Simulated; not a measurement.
# FH₆N₃Si: single points with varied inputs, part 2 of 2

Gaussian basis; the settings change from run to run. Earlier steps stand in the parts before.

### Step 6. revPBE/cc-pVTZ

This run has a point charge of -1.00 e beside it.

Input file in.yaml:

```yaml
crystal:
  periodic: [false, false, false]
  atoms:
    - {symbol: N, position_ang: [-1.479797, -0.660943, -0.003954]}
    - {symbol: Si, position_ang: [-0.084248, 0.307640, -0.010522]}
    - {symbol: N, position_ang: [0.807051, 0.058693, 1.413144]}
    - {symbol: N, position_ang: [0.866628, -0.030011, -1.376649]}
    - {symbol: F, position_ang: [-0.528460, 1.851448, -0.074159]}
    - {symbol: H, position_ang: [-2.324305, -0.402493, 0.476217]}
    - {symbol: H, position_ang: [-1.639687, -1.321372, -0.743749]}
    - {symbol: H, position_ang: [0.498814, -0.611150, 2.095066]}
    - {symbol: H, position_ang: [1.441833, 0.739545, 1.792156]}
    - {symbol: H, position_ang: [0.703998, 0.387457, -2.276409]}
    - {symbol: H, position_ang: [1.803571, -0.375817, -1.270445]}
basis:
  gaussian: {orbitals: cc-pVTZ, point_charges: [{charge: -1.00, position_ang: [5.835, 0.938, 0.529]}]}
hamiltonian: {xc: {name: revPBE}}
```

Run with:

```console
$ dft run in.yaml --threads 4 --pin off --events-out ev --progress --plain --max-ram 10444MiB
```

Standard output:

```text
Functional definition: revPBE
  name "revPBE"
  cite "Zhang & Yang, Phys. Rev. Lett. 80, 890 (1998) doi:10.1103/PhysRevLett.80.890"
  cite "Perdew, Burke & Ernzerhof, Phys. Rev. Lett. 77, 3865 (1996) doi:10.1103/PhysRevLett.77.3865"
  parameter kappa = 1.245
  parameter beta = 0.06672455060314922
  exchange = pbe_x(kappa = kappa, mu = beta*pi^2/3)
  correlation = pbe_c(beta = beta)
1306 factors; their error is unknown
mean field evaluation 1: about -15142.9586 eV, gradient 1.2e2 eV
mean field evaluation 2: about -15093.5717 eV, gradient 1.8e2 eV
mean field evaluation 4: about -15165.5175 eV, gradient 2.0e1 eV
mean field evaluation 8: about -15166.0303 eV, gradient 1.5e-1 eV
mean field evaluation 16: about -15165.9868 eV, gradient 2.0e-4 eV
mean field -15165.98678091 eV, -557.3397343235 hartree, gradient 3.7e-5 eV, S^2 0.000000; 0 other end points of the search recorded, 0 dependent functions left out
reference -15165.98682994 eV, -557.3397361252 hartree; 25, 25 occupied and 213, 213 virtual orbitals, 1306 factors
Total energy: -15165.98682994 eV, -557.3397361252 hartree
```

It took 2.9 s on 4 threads of Arm Neoverse N1, shared host.

### Step 7. r2SCAN0/aug-pcseg-2

Set apart from the defaults: charge +1, multiplicity 2, atoms shaken by 0.03 Å, relativity set to none.

Input file in.yaml:

```yaml
crystal:
  periodic: [false, false, false]
  atoms:
    - {symbol: N, position_ang: [-1.486584, -0.636465, 0.057848]}
    - {symbol: Si, position_ang: [-0.049172, 0.283696, 0.015395]}
    - {symbol: N, position_ang: [0.827753, 0.086220, 1.428666]}
    - {symbol: N, position_ang: [0.835290, -0.041584, -1.385085]}
    - {symbol: F, position_ang: [-0.551767, 1.864465, -0.023523]}
    - {symbol: H, position_ang: [-2.314863, -0.450214, 0.466813]}
    - {symbol: H, position_ang: [-1.617556, -1.284397, -0.735536]}
    - {symbol: H, position_ang: [0.457388, -0.685741, 2.088945]}
    - {symbol: H, position_ang: [1.432157, 0.722281, 1.763964]}
    - {symbol: H, position_ang: [0.709126, 0.381979, -2.313238]}
    - {symbol: H, position_ang: [1.783228, -0.358739, -1.281371]}
basis:
  gaussian: {orbitals: aug-pcseg-2}
total_charge: 1
magnetization: {spin_polarized: true, initial_magnetization: 1}
hamiltonian: {xc: {name: r2SCAN0}, pseudopotentials: {relativity: none}}
```

The command is unchanged.

Standard output, cut to the lines that bear on the results:

```text
Functional definition: r2SCAN0
  name "r2SCAN0"
  cite "Bursch, Neugebauer, Ehlert & Grimme, J. Chem. Phys. 156, 134105 (2022) doi:10.1063/5.0086040"
  cite "Furness, Kaplan, Ning, Perdew & Sun, J. Phys. Chem. Lett. 11, 8208 (2020) doi:10.1021/acs.jpclett.0c02405"
  cite "Furness, Kaplan, Ning, Perdew & Sun, J. Phys. Chem. Lett. 11, 9248 (2020) doi:10.1021/acs.jpclett.0c03077"
  parent r2scan
[...]
1461 factors; their error is unknown
[...]
mean field -15155.34714114 eV, -556.9487347735 hartree, gradient 1.9e-5 eV, S^2 0.760580; 4 other end points of the search recorded, 0 dependent functions left out
reference -15155.34716039 eV, -556.9487354809 hartree; 25, 24 occupied and 347, 348 virtual orbitals, 1461 factors
Total energy: -15155.34716039 eV, -556.9487354809 hartree
```

Run time: 2.9 min. Hardware: 4 threads of Arm Neoverse N1, shared host; peak memory 2.4 GiB.

⟨S²⟩ 0.761.

### Step 8. CCSD(T)/def2-SVP

This run has unrestricted orbitals, correlated electrons set to all.

Input file in.yaml:

```yaml
crystal:
  periodic: [false, false, false]
  atoms:
    - {symbol: N, position_ang: [-1.479797, -0.660943, -0.003954]}
    - {symbol: Si, position_ang: [-0.084248, 0.307640, -0.010522]}
    - {symbol: N, position_ang: [0.807051, 0.058693, 1.413144]}
    - {symbol: N, position_ang: [0.866628, -0.030011, -1.376649]}
    - {symbol: F, position_ang: [-0.528460, 1.851448, -0.074159]}
    - {symbol: H, position_ang: [-2.324305, -0.402493, 0.476217]}
    - {symbol: H, position_ang: [-1.639687, -1.321372, -0.743749]}
    - {symbol: H, position_ang: [0.498814, -0.611150, 2.095066]}
    - {symbol: H, position_ang: [1.441833, 0.739545, 1.792156]}
    - {symbol: H, position_ang: [0.703998, 0.387457, -2.276409]}
    - {symbol: H, position_ang: [1.803571, -0.375817, -1.270445]}
basis:
  gaussian: {orbitals: def2-SVP}
magnetization: {spin_polarized: true, initial_magnetization: 0}
hamiltonian: {xc: {name: HF}}
correlation: {method: ccsd_t, electrons: all}
```

Same command.

Standard output, cut to the lines that bear on the results:

```text
Functional definition: HF
  name "HF"
  cite "Fock, Z. Phys. 61, 126 (1930) doi:10.1007/BF01340294"
  parent pbe
[...]
1036 factors; integrals over basis functions are off by at most 1.2e-3 eV
[...]
mean field -15104.67579443 eV, -555.0865971282 hartree, gradient 9.3e-7 eV, S^2 0.000000; 0 other end points of the search recorded, 0 dependent functions left out
reference -15104.67579443 eV, -555.0865971282 hartree; 25, 25 occupied and 79, 79 virtual orbitals, 1036 factors
second order -21.98543979 eV of doubles, -0.00000000 eV of singles
cycle   1  -22.45001630 eV  change   -4.6e-1 eV  update   8.6e-2
[...]
cycle   8  -22.97486431 eV  change    1.6e-5 eV  update   2.7e-5
perturbative correction -0.48786454 eV, -0.0179286911 hartree
Total energy: -15128.13852328 eV, -555.9488365099 hartree
```

Run time: 1.8 min. Hardware: 4 threads of Arm Neoverse N1, shared host; peak memory 1.8 GiB.

⟨S²⟩ 0.000, T1 0.008.

### Step 9. PBE/aug-pcseg-2

This run has multiplicity 3, high accuracy.

in.yaml: that of step 8 with these lines changed.

```diff
@@ -15,5 +15,6 @@
 basis:
-  gaussian: {orbitals: def2-SVP}
-magnetization: {spin_polarized: true, initial_magnetization: 0}
-hamiltonian: {xc: {name: HF}}
-correlation: {method: ccsd_t, electrons: all}
+  gaussian: {orbitals: aug-pcseg-2}
+magnetization: {spin_polarized: true, initial_magnetization: 2}
+hamiltonian: {xc: {name: PBE}}
+accuracy: high
+output: {forces: true}
```

The command is unchanged.

Standard output, cut to the lines that bear on the results:

```text
Functional definition: PBE
  name "PBE"
  cite "Perdew, Burke & Ernzerhof, Phys. Rev. Lett. 77, 3865 (1996) doi:10.1103/PhysRevLett.77.3865"
  parent pbe
[...]
5747 factors; integrals over basis functions are off by at most 3.6e-9 eV
[...]
mean field -15153.42437721 eV, -556.8780745025 hartree, gradient 1.8e-8 eV, S^2 2.002003; 8 other end points of the search recorded, 0 dependent functions left out
[...]
reference -15153.42438142 eV, -556.8780746571 hartree; 26, 24 occupied and 346, 348 virtual orbitals, 5747 factors
Total energy: -15153.42438142 eV, -556.8780746571 hartree
Atom 0 at    -1.479797    -0.660943    -0.003954 Å, force    -0.005727    -0.063556     0.170988 eV/Å
Atom 1 at    -0.084248     0.307640    -0.010522 Å, force    -0.306373     0.869159    -0.007442 eV/Å
Atom 2 at     0.807051     0.058693     1.413144 Å, force     0.181926     0.011398    -0.059164 eV/Å
Atom 3 at     0.866628    -0.030011    -1.376649 Å, force    -0.106670    -0.102425    -0.118618 eV/Å
Atom 4 at    -0.528460     1.851448    -0.074159 Å, force    -0.037997     0.145946    -0.002312 eV/Å
Atom 5 at    -2.324305    -0.402493     0.476217 Å, force    -0.852716     0.407095     0.334283 eV/Å
Atom 6 at    -1.639687    -1.321372    -0.743749 Å, force    -0.103632    -0.988266    -0.519599 eV/Å
Atom 7 at     0.498814    -0.611150     2.095066 Å, force    -0.024195    -0.945145     0.624714 eV/Å
Atom 8 at     1.441833     0.739545     1.792156 Å, force     0.469009     0.788947     0.421579 eV/Å
Atom 9 at     0.703998     0.387457    -2.276409 Å, force    -0.101350     0.600572    -0.822136 eV/Å
Atom 10 at     1.803571    -0.375817    -1.270445 Å, force     0.887727    -0.723724    -0.022294 eV/Å
Dipole moment:     0.011034    -0.071987     0.006766 e Å
```

Wall time 3.3 min (4 threads of Arm Neoverse N1, shared host); peak memory 5.3 GiB.

Largest force 1.146 eV/Å, dipole 0.35 D, ⟨S²⟩ 2.002.

### Step 10. wB97/ANO-RCC-VTZP

Options: high accuracy.

in.yaml: that of step 9 with these lines changed.

```diff
@@ -15,6 +15,4 @@
 basis:
-  gaussian: {orbitals: aug-pcseg-2}
-magnetization: {spin_polarized: true, initial_magnetization: 2}
-hamiltonian: {xc: {name: PBE}}
+  gaussian: {orbitals: ANO-RCC-VTZP}
+hamiltonian: {xc: {name: wB97}}
 accuracy: high
-output: {forces: true}
```

The command is unchanged.

Standard output, cut to the lines that bear on the results:

```text
Functional definition: wB97
  name "wB97"
  cite "Chai & Head-Gordon, J. Chem. Phys. 128, 084106 (2008) doi:10.1063/1.2834918"
  cite "Becke, J. Chem. Phys. 107, 8554 (1997) doi:10.1063/1.475007"
[...]
  # The coefficients of nought are those of the uniform gas.
[...]
      + integral(e_c_pw_opposite_spin*poly(b97_u_opposite, 1, cos1, cos2, cos3, cos4))
4569 factors; integrals over basis functions are off by at most 3.4e-9 eV
947 factors; integrals over basis functions are off by at most 1.9e-9 eV
[...]
mean field -15191.24047850 eV, -558.2677905921 hartree, gradient 1.6e-8 eV, S^2 0.000000; 0 other end points of the search recorded, 0 dependent functions left out
reference -15191.24047643 eV, -558.2677905163 hartree; 25, 25 occupied and 213, 213 virtual orbitals, 4569 factors
Total energy: -15191.24047643 eV, -558.2677905163 hartree
Relativity: scalar
```

Run time: 2.6 min. Hardware: 4 threads of Arm Neoverse N1, shared host; peak memory 2.5 GiB.

### Step 11. The runs in one table

```
              level  charge  multiplicity               geometry  functions  energy (eV)     time
 B2GP-PLYP/def2-SVP       1             2                 shaken        104   -15136.004     45 s
 B3LYP/x2c-TZVPPall       0             1  relaxed, point charge        250   -15193.116    7.5 s
 B2PLYP/aug-cc-pVTZ       0             1                 scaled        372   -15162.051     12 s
   BHLYP/cc-pVTZ-DK       0             1                 scaled        238   -15184.071    3.9 s
     revPBE/cc-pVTZ       0             1  relaxed, point charge        238   -15165.987    2.9 s
r2SCAN0/aug-pcseg-2       1             2                 shaken        372   -15155.347  2.9 min
   CCSD(T)/def2-SVP       0             1                relaxed        104   -15128.139  1.8 min
    PBE/aug-pcseg-2       0             3                relaxed        372   -15153.424  3.3 min
  wB97/ANO-RCC-VTZP       0             1                relaxed        238   -15191.240  2.6 min
```

### Step 12. What came out

What follows sums up all 2 parts.

| quantity | value |
| --- | --- |
| runs | 9 |
| quickest | revPBE/cc-pVTZ, 2.9 s |
| slowest | PBE/aug-pcseg-2, 3.3 min |
| spread of total energies, same state and geometry | 63.1 eV |

**Reading.** PBE/aug-pcseg-2 took 67 times as long as revPBE/cc-pVTZ. The jobs differ in tasks and options as well as level. Total energies at one charge and spin differ by 63 eV between levels, so only differences within one level mean anything. Some of these runs are scalar-relativistic and others not, which shifts the totals of all-electron atoms past neon by eV; core potentials, where a basis has them, take the core out of the total altogether.
